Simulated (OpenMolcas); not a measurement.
# Re⁴⁺ among point charges: CASSCF and CASPT2 levels and susceptibility

How does a field of 6 point charges split the states of Re⁴⁺, and what χT follows?

The numbers are computed with OpenMolcas 26.06 (state-averaged CASSCF and CASPT2, spin-orbit coupling by RASSI with atomic mean-field integrals), except any that are marked as measured or tabulated.

## (1) The system

```
Species                           : Re⁴⁺ (rhenium, Z = 75, 71 electrons)
Basis                             : ANO-RCC-VDZP [7s6p4d2f1g], 68 functions
Scalar Hamiltonian                : DKH2, point nucleus
Inactive shells                   : 1s 2s 2p 3s 3p 3d 4s 4p 4d 4f 5s 5p
Active space                      : 3 electrons in 5 orbitals (5d)
Some configurations of this space : 5d³
Orbitals                          : optimised for each spin and parity, averaged over all roots
```

The outer shells:

5d3
```
5d [↑ ][↑ ][↑ ][  ][  ]
```

The ion sits among 6 point charges of -1 e arranged as a trigonal antiprism (D3d), 1.95 Å from the ion, with a polar angle of 55.8° against the regular 54.74°.

The work runs as a chain of OpenMolcas steps in one folder; each step below is one input file. Labels, J, g values, rates, χT and fits are worked out afterwards by a script from the matrices that RASSI stores. The input lists half of the charges; inversion (Group=XYZ) makes the rest.

## (2) One- and two-electron integrals

File a.inp:

```
&GATEWAY
Coord
1

Re 0.0 0.0 0.0
Basis=ANO-RCC-VDZP
Group=XYZ
NoMove
AngMom=0.0 0.0 0.0
AMFI
XField
3 Angstrom 0
0.000000 1.613387 1.095209 -1.000000
1.397234 -0.806693 1.095209 -1.000000
1.397234 0.806693 -1.095209 -1.000000
&SEWARD
```

Launch:

```bash
OMP_NUM_THREADS=1 MOLCAS_MEM=1689 MOLCAS_PROJECT=a pymolcas a.inp > a.log
```

What it wrote:

```text
Basis set label: RE.ANO-RCC...7S6P4D2F1G.

      Electronic valence basis set:
      ------------------
      Associated Effective Charge  75.000000 au
      Associated Actual Charge     75.000000 au
      Nuclear Model: Point charge

      Shell  nPrim  nBasis  Cartesian Spherical Contaminant
         s      24       7        X
         p      21       6        X
         d      15       4                 X
         f      11       2                 X
         g       4       1                 X
                  Relativistic Douglas-Kroll-Hess integrals:
                    - DKH order of Hamiltonian: 2
                    - DKH order of Properties : 0
                  Atomic mean-field integrals
```

## (3) Reference wave functions, quartets of even parity, 10 roots

File a.inp:

```
&RASSCF
FileOrb=start.orb
Symmetry=1
Spin=4
nActEl=3 0 0
Inactive=15 19
Ras2=5 0
CIRoot=10 10 1
SDav=10
CIMx=300
Iter=120 100
PrWF=0.3
OrbListing=Nothing
MaxOrb=0
>>> COPY $Project.JobIph JOB001
```

Launch:

```bash
OMP_NUM_THREADS=1 MOLCAS_MEM=1689 MOLCAS_PROJECT=a pymolcas a.inp > a.log
```

start.orb holds the contracted functions of the basis, ordered by shell, or the orbitals of the step before.

What it wrote, cut to the lines that bear on the results:

```text
[...]
      Number of active orbitals                  5
[...]
      Spin quantum number                      1.5
[...]
      Active orbitals                            5   0
[...]
      Number of CSFs                            10
      Number of root(s) required                10
[...]
      Convergence after 10 iterations
[...]
      Natural orbitals and occupation numbers for root  1
      sym 1:   0.000123   0.000123   1.000000   0.999877   0.999877
      Natural orbitals and occupation numbers for root  2
      sym 1:   0.500004   0.499996   1.000000   0.499996   0.500004
      Natural orbitals and occupation numbers for root  3
      sym 1:   1.000000   0.262803   0.262803   0.737197   0.737197
::    RASSCF root number  1 Total energy: -16679.90114941
::    RASSCF root number  2 Total energy: -16679.86756914
::    RASSCF root number  3 Total energy: -16679.86598179
[...]
::    RASSCF root number  7 Total energy: -16679.84178882
::    RASSCF root number  8 Total energy: -16679.80313835
::    RASSCF root number  9 Total energy: -16679.79611288
::    RASSCF root number 10 Total energy: -16679.79611283
```

## (4) Reference wave functions, doublets of even parity, 40 roots

File a.inp:

```
&RASSCF
FileOrb=start.orb
Symmetry=1
Spin=2
nActEl=3 0 0
Inactive=15 19
Ras2=5 0
CIRoot=40 40 1
SDav=40
CIMx=300
Iter=120 100
PrWF=0.3
OrbListing=Nothing
MaxOrb=0
>>> COPY $Project.JobIph JOB002
```

What it wrote, cut to the lines that bear on the results:

```text
[...]
      Number of active orbitals                  5
[...]
      Spin quantum number                      0.5
[...]
      Active orbitals                            5   0
[...]
      Number of CSFs                            40
      Number of root(s) required                40
[...]
      Convergence after  7 iterations
[...]
      Natural orbitals and occupation numbers for root  1
      sym 1:   0.056308   0.937702   0.933868   1.050316   0.021805
      Natural orbitals and occupation numbers for root  2
      sym 1:   0.021601   0.920511   1.048273   0.953060   0.056555
      Natural orbitals and occupation numbers for root  3
      sym 1:   0.034707   0.986419   0.957747   0.986419   0.034707
::    RASSCF root number  1 Total energy: -16679.83166055
::    RASSCF root number  2 Total energy: -16679.83166055
::    RASSCF root number  3 Total energy: -16679.82930740
[...]
::    RASSCF root number 27 Total energy: -16679.73310121
::    RASSCF root number 28 Total energy: -16679.73310120
::    RASSCF root number 29 Total energy: -16679.73186743
::    RASSCF root number 30 Total energy: -16679.72764430
```

## (5) RASSI: spin-orbit coupling between the states

File a.inp:

```
&RASSI
NrOfJobIphs=2 10 40
1 2 3 4 5 6 7 8 9 10
1 2 3 4 5 6 7 8 9 10 11 12 13 14 15 16 17 18 19 20 21 22 23 24 25 26 27
28 29 30 31 32 33 34 35 36 37 38 39 40
IphNames
JOB001
JOB002
EJob
SpinOrbit
DIPRint=1.0
SOCoupling=1000.0
Subsets=2
Property=9
'ANGMOM' 1 'ANGMOM' 2 'ANGMOM' 3 'MLTPL  1' 1 'MLTPL  1' 2 'MLTPL  1' 3
'AMFI' 1 'AMFI' 2 'AMFI' 3
SOProperty=3
'ANGMOM' 1 'ANGMOM' 2 'ANGMOM' 3
```

Launch:

```bash
OMP_NUM_THREADS=1 MOLCAS_MEM=1689 MOLCAS_PROJECT=a pymolcas a.inp > a.log
```

What it wrote:

```text
SPIN-FREE ENERGIES:
  (Shifted by EMIN (a.u.) =     -16679.9011494084)

 SF State       Relative EMIN(au)   Rel lowest level(eV)    D:o, cm**(-1)      L_eff

     1             0.0000000000        0.0000000000              0.0000         3.0
     2             0.0335802649        0.9137655596           7370.0163         3.0
     3             0.0351676182        0.9569596411           7718.4000         3.0
     4             0.0351676211        0.9569597212           7718.4007         3.0
     5             0.0571618767        1.5554539066          12545.5818         2.8
     6             0.0571618795        1.5554539821          12545.5824         2.8
     7             0.0593605878        1.6152838813          13028.1431         2.9
    11             0.0694888597        1.8908882005          15251.0419         4.0
    12             0.0694888608        1.8908882308          15251.0421         4.0
    13             0.0718420056        1.9549205618          15767.4977         4.1
    14             0.0734601584        1.9989527437          16122.6412         4.0
    15             0.0734601693        1.9989530392          16122.6436         4.0
    16             0.0933934101        2.5413641556          20497.4843         3.6
    17             0.0933934202        2.5413644301          20497.4865         3.6
    18             0.0944874036        2.5711332340          20737.5881         3.9
    19             0.0953992579        2.5959460548          20937.7170         3.7
     8             0.0980110562        2.6670167065          21510.9404         1.3
    20             0.1050003446        2.8572049321          23044.9119         4.5
     9             0.1050365309        2.8581896115          23052.8539         1.3
    10             0.1050365776        2.8581908842          23052.8642         1.3
    21             0.1067847451        2.9057609439          23436.5426         4.5
    22             0.1067847556        2.9057612311          23436.5449         4.5
    23             0.1082540264        2.9457421259          23759.0125         4.0
    24             0.1082540284        2.9457421797          23759.0130         4.0
    25             0.1097533947        2.9865420153          24088.0858         4.1
    26             0.1172555028        3.1906847764          25734.6083         3.8
    27             0.1172555039        3.1906848055          25734.6085         3.8
    28             0.1282538915        3.4899661797          28148.4756         3.3
    29             0.1284910412        3.4964193501          28200.5239         3.4
    30             0.1284910538        3.4964196944          28200.5267         3.4
    31             0.1413237180        3.8456142760          31016.9709         4.7
    32             0.1443159942        3.9270382596          31673.6996         4.7
    33             0.1443160056        3.9270385698          31673.7021         4.7
    34             0.1460679471        3.9747113269          32058.2088         3.1
    35             0.1461996807        3.9782959795          32087.1210         3.3
    36             0.1461997007        3.9782965245          32087.1254         3.3
    37             0.1680481990        4.5728244516          36882.3165         3.5
    38             0.1680482078        4.5728246906          36882.3185         3.5
    39             0.1692819758        4.6063972271          37153.0992         3.0
    40             0.1735051064        4.7213144667          38079.9693         3.2
Eigenvalues of complex Hamiltonian:
   -----------------------------------
  (Shifted by EMIN (a.u.) =     -16679.9011494084)

 SO State       Relative EMIN(au)   Rel lowest level(eV)    D:o, cm**(-1)     J-value

     1            -0.0254132266        0.0000000000              0.0000         1.6
     2            -0.0254132266        0.0000000000              0.0000         1.6
     3            -0.0240710156        0.0365234220            294.5813         1.8
     4            -0.0240710156        0.0365234220            294.5813         1.8
     5             0.0079409993        0.9076147226           7320.4064         2.2
     6             0.0079409993        0.9076147226           7320.4064         2.2
     7             0.0082157459        0.9150909596           7380.7063         2.0
     8             0.0082157459        0.9150909596           7380.7063         2.0
     9             0.0171614813        1.1585168203           9344.0683         2.1
    10             0.0171614813        1.1585168203           9344.0683         2.1
    11             0.0284026962        1.4644058618          11811.2298         2.7
    12             0.0284026962        1.4644058618          11811.2298         2.7
    13             0.0292201094        1.4866488073          11990.6313         2.9
    14             0.0292201094        1.4866488073          11990.6313         2.9
    15             0.0295645101        1.4960204271          12066.2185         2.9
    16             0.0295645101        1.4960204271          12066.2185         2.9
    17             0.0385410564        1.7402846961          14036.3427         3.3
    18             0.0385410564        1.7402846961          14036.3427         3.3
    19             0.0386367588        1.7428888919          14057.3469         2.9
    20             0.0386367588        1.7428888919          14057.3469         2.9
    21             0.0421306320        1.8379620261          14824.1635         2.6
    22             0.0421306320        1.8379620261          14824.1635         2.6
    23             0.0464486294        1.9554607209          15771.8544         3.3
    24             0.0464486294        1.9554607209          15771.8544         3.3
    25             0.0466569677        1.9611298928          15817.5793         2.6
    26             0.0466569677        1.9611298928          15817.5793         2.6
    27             0.0564967841        2.2288849382          17977.1694         2.4
    28             0.0564967841        2.2288849382          17977.1694         2.4
    29             0.0606171451        2.3410056743          18881.4841         3.0
    30             0.0606171451        2.3410056743          18881.4841         3.0
    31             0.0646336949        2.4503015604          19763.0149         2.7
    32             0.0646336949        2.4503015604          19763.0149         2.7
    33             0.0660512683        2.4888756991          20074.1363         2.8
    34             0.0660512683        2.4888756991          20074.1363         2.8
    35             0.0770826482        2.7890548386          22495.2443         3.1
    36             0.0770826482        2.7890548386          22495.2443         3.1
    37             0.0785239090        2.8282735421          22811.5645         3.2
    38             0.0785239090        2.8282735421          22811.5645         3.2
    39             0.0836554041        2.9679086373          23937.7975         2.8
    40             0.0836554041        2.9679086373          23937.7975         2.8
    41             0.0837787722        2.9712656548          23964.8737         3.0
Weights of the five most important spin-orbit-free states for each spin-orbit state.

 SO State  Total energy (au)           Spin-free states, spin, and weights
 -------------------------------------------------------------------------------------------------------
    1        -0.025413       1 1.5  0.5780    2 1.5  0.1761    3 1.5  0.0442    4 1.5  0.0442   16 0.5  0.0294
    2        -0.025413       1 1.5  0.5780    2 1.5  0.1761    3 1.5  0.0442    4 1.5  0.0442   16 0.5  0.0294
    3        -0.024071       1 1.5  0.5883    4 1.5  0.1264    3 1.5  0.1264   19 0.5  0.0324    6 1.5  0.0178
    4        -0.024071       1 1.5  0.5883    4 1.5  0.1264    3 1.5  0.1264   19 0.5  0.0324    6 1.5  0.0178
    5         0.007941       3 1.5  0.1652    4 1.5  0.1652    1 1.5  0.1512    2 1.5  0.1116    5 1.5  0.1019
    6         0.007941       3 1.5  0.1652    4 1.5  0.1652    1 1.5  0.1512    2 1.5  0.1116    5 1.5  0.1019
    7         0.008216       2 1.5  0.1966    1 1.5  0.1553    4 1.5  0.1236    3 1.5  0.1236    7 1.5  0.1058
    8         0.008216       2 1.5  0.1966    1 1.5  0.1553    4 1.5  0.1236    3 1.5  0.1236    7 1.5  0.1058
    9         0.017161       2 1.5  0.2583    3 1.5  0.2451    4 1.5  0.2451    5 1.5  0.0726    6 1.5  0.0726
   10         0.017161       2 1.5  0.2583    3 1.5  0.2451    4 1.5  0.2451    5 1.5  0.0726    6 1.5  0.0726
   11         0.028403       2 1.5  0.2656    1 1.5  0.1630    4 1.5  0.1424    3 1.5  0.1424    6 1.5  0.0792
   12         0.028403       2 1.5  0.2656    1 1.5  0.1630    4 1.5  0.1424    3 1.5  0.1424    6 1.5  0.0792
```

These steps: 12 s of run time, 1 thread, shared host.

Spin-free states, with their symmetry labels:

| state | degeneracy | E (cm-1) | free-ion L (%) |
| --- | --- | --- | --- |
| 4A2 | 1 | 0 | F (100) |
| 4A1 | 1 | 7370 | F (100) |
| 4E | 2 | 7718 | F (100) |
| 4E | 2 | 12546 | F (89) |
| 4A2 | 1 | 13028 | F (90) |
| 2E | 2 | 15251 | G (69) |
| 2A2 | 1 | 15767 | G (52) |
| 2E | 2 | 16123 | G (53) |
| 2E | 2 | 20497 | D (40) |
| 2A1 | 1 | 20738 | G (94) |
| 2A1 | 1 | 20938 | G (42) |
| 4A2 | 1 | 21511 | P (90) |
| 2A1 | 1 | 23045 | H (50) |
| 4E | 2 | 23053 | P (89) |
| 2E | 2 | 23437 | H (55) |
| 2E | 2 | 23759 | H (49) |
| 2A2 | 1 | 24088 | H (53) |
| 2E | 2 | 25735 | H (52) |
| 2A2 | 1 | 28148 | P (50) |
| 2E | 2 | 28201 | P (46) |
| 2A2 | 1 | 31017 | H (73) |
| 2E | 2 | 31674 | H (73) |
| 2A1 | 1 | 32058 | D (62) |
| 2E | 2 | 32087 | D (57) |

With spin-orbit coupling:

```json
{"E (cm-1)": "0.0", "Degeneracy": "2", "Label": "E3/2", "2S+1": "4", "g": "0.00 0.00 1.61"}
{"E (cm-1)": "294.6", "Degeneracy": "2", "Label": "E1/2", "2S+1": "4", "g": "0.94 0.94 1.12"}
{"E (cm-1)": "7320", "Degeneracy": "2", "Label": "E1/2", "2S+1": "4", "g": "0.55 0.55 2.64"}
{"E (cm-1)": "7381", "Degeneracy": "2", "Label": "E3/2", "2S+1": "4", "g": "0.00 0.00 2.85"}
{"E (cm-1)": "9344", "Degeneracy": "2", "Label": "E1/2", "2S+1": "4", "g": "0.15 0.15 0.45"}
{"E (cm-1)": "11811", "Degeneracy": "2", "Label": "E1/2", "2S+1": "4", "g": "0.25 0.25 4.62"}
{"E (cm-1)": "11991", "Degeneracy": "2", "Label": "E3/2", "2S+1": "4", "g": "0.00 0.00 3.97"}
{"E (cm-1)": "12066", "Degeneracy": "2", "Label": "E1/2", "2S+1": "4", "g": "1.13 1.13 4.82"}
{"E (cm-1)": "14036", "Degeneracy": "2", "Label": "E1/2", "2S+1": "2", "g": "0.44 0.44 1.78"}
{"E (cm-1)": "14057", "Degeneracy": "2", "Label": "E3/2", "2S+1": "2", "g": "0.00 0.00 1.38"}
{"E (cm-1)": "14824", "Degeneracy": "2", "Label": "E1/2", "2S+1": "4", "g": "1.36 1.36 2.25"}
{"E (cm-1)": "15772", "Degeneracy": "2", "Label": "E1/2", "2S+1": "2", "g": "0.71 0.71 2.61"}
{"E (cm-1)": "15818", "Degeneracy": "2", "Label": "E3/2", "2S+1": "4", "g": "0.00 0.00 3.46"}
{"E (cm-1)": "17977", "Degeneracy": "2", "Label": "E1/2", "2S+1": "4", "g": "3.10 3.10 3.23"}
{"E (cm-1)": "18881", "Degeneracy": "2", "Label": "E1/2", "2S+1": "2", "g": "1.05 2.10 2.10"}
{"E (cm-1)": "19763", "Degeneracy": "2", "Label": "E3/2", "2S+1": "2", "g": "0.00 0.00 1.81"}
{"E (cm-1)": "20074", "Degeneracy": "2", "Label": "E1/2", "2S+1": "2", "g": "0.49 1.10 1.10"}
{"E (cm-1)": "22495", "Degeneracy": "2", "Label": "E3/2", "2S+1": "4", "g": "0.00 0.00 1.55"}
{"E (cm-1)": "22812", "Degeneracy": "2", "Label": "E1/2", "2S+1": "4", "g": "0.58 0.58 1.85"}
{"E (cm-1)": "23938", "Degeneracy": "2", "Label": "E3/2", "2S+1": "4", "g": "0.00 0.00 4.89"}
{"E (cm-1)": "23965", "Degeneracy": "2", "Label": "E1/2", "2S+1": "2", "g": "0.10 2.76 2.76"}
{"E (cm-1)": "24063", "Degeneracy": "2", "Label": "E1/2", "2S+1": "2", "g": "0.66 0.66 1.49"}
{"E (cm-1)": "26158", "Degeneracy": "2", "Label": "E1/2", "2S+1": "2", "g": "1.26 1.26 2.55"}
{"E (cm-1)": "26483", "Degeneracy": "2", "Label": "E1/2", "2S+1": "2", "g": "0.86 1.57 1.57"}
```

The table of states holds 24 of 33 computed; the rest, higher up, is left out. Principal g values are given for doublets only; a zero marks a field direction without first-order Zeeman splitting.

Powder χT (cm³ K/mol): 0.08 at 2 K, 0.08 at 5 K, 0.09 at 10 K, 0.09 at 20 K, 0.12 at 50 K, 0.15 at 100 K, 0.18 at 150 K, 0.20 at 200 K, 0.21 at 250 K, 0.23 at 300 K.

[end of part 1 of 2]

Cost: of two timed runs behind this, the shorter took 6 s of wall time and the longer 12 s, on one thread (processor not recorded).
